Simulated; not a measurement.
**Ga⁺ in [Ar] 3d10 4s2: an all-electron calculation**

Aim: the levels, the sizes of the orbitals and the parts of the energy of the gallium ion Ga+.

The numbers are computed with a radial shooting solver on a logarithmic mesh, Libxc functionals (scalar-relativistic Kohn-Sham, BLYP, spin-polarised, spherical densities, finite nucleus), except any that are marked as measured or tabulated.

**1. The atom as given**

```
element            : gallium (Z = 31)
charge             : +1
electrons          : 30
configuration      : [Ar] 3d10 4s2
nuclear rms radius : 3.9973 fm
```

The outer shells:

Ga⁺
```
[Ar] core
3d [↑↓][↑↓][↑↓][↑↓][↑↓]
4s [↑↓]
```

**2. Self-consistent calculation**

The run's settings:

```text
Z 31
configuration [Ar] 3d10 4s2 4p0 5s0 4d0 4f0
relativity scalar-relativistic
functional b88,lyp
spin polarised
nucleus finite rms 3.9973 fm
c 137.035999084
```

The run is started by

```console
python run_ks.py task.json out
```

All runs below come from this command, one after another.

**Question.** What will this run give?

**Answer**, as computed:

| quantity | value |
| --- | --- |
| total energy | -1944.10778 hartree |
| exchange-correlation share of it | 3.89 % |
| −T/E | 1.0170 |
| highest occupied level | 4s, -16.368 eV |
| most extended occupied level | 4s down, <r> = 2.22 bohr |
| radius at density 0.001 e/bohr³ | 3.75 bohr |
| maxima of the radial density | 3 |
| ionisation energy, NIST | 20.515 (exp.) eV |

4 principal shells are occupied and 3 maxima appear in the radial density; where shells overlap, one shows as a shoulder or not at all. Relativity lifts −T/E to 1.017. The top level binds by 16.368 eV, 80 % of the NIST ionisation energy of 20.515 eV; the potential of a semilocal functional falls off too fast, so its top eigenvalue is too shallow. 

**Sources of the measured values.**

From NIST: ionisation energy of Ga⁺ 20.5151 eV.

The run behind this took 0.26 s (wall time) on one thread of Arm Neoverse N1. The host was shared with other jobs, which can slow a run.
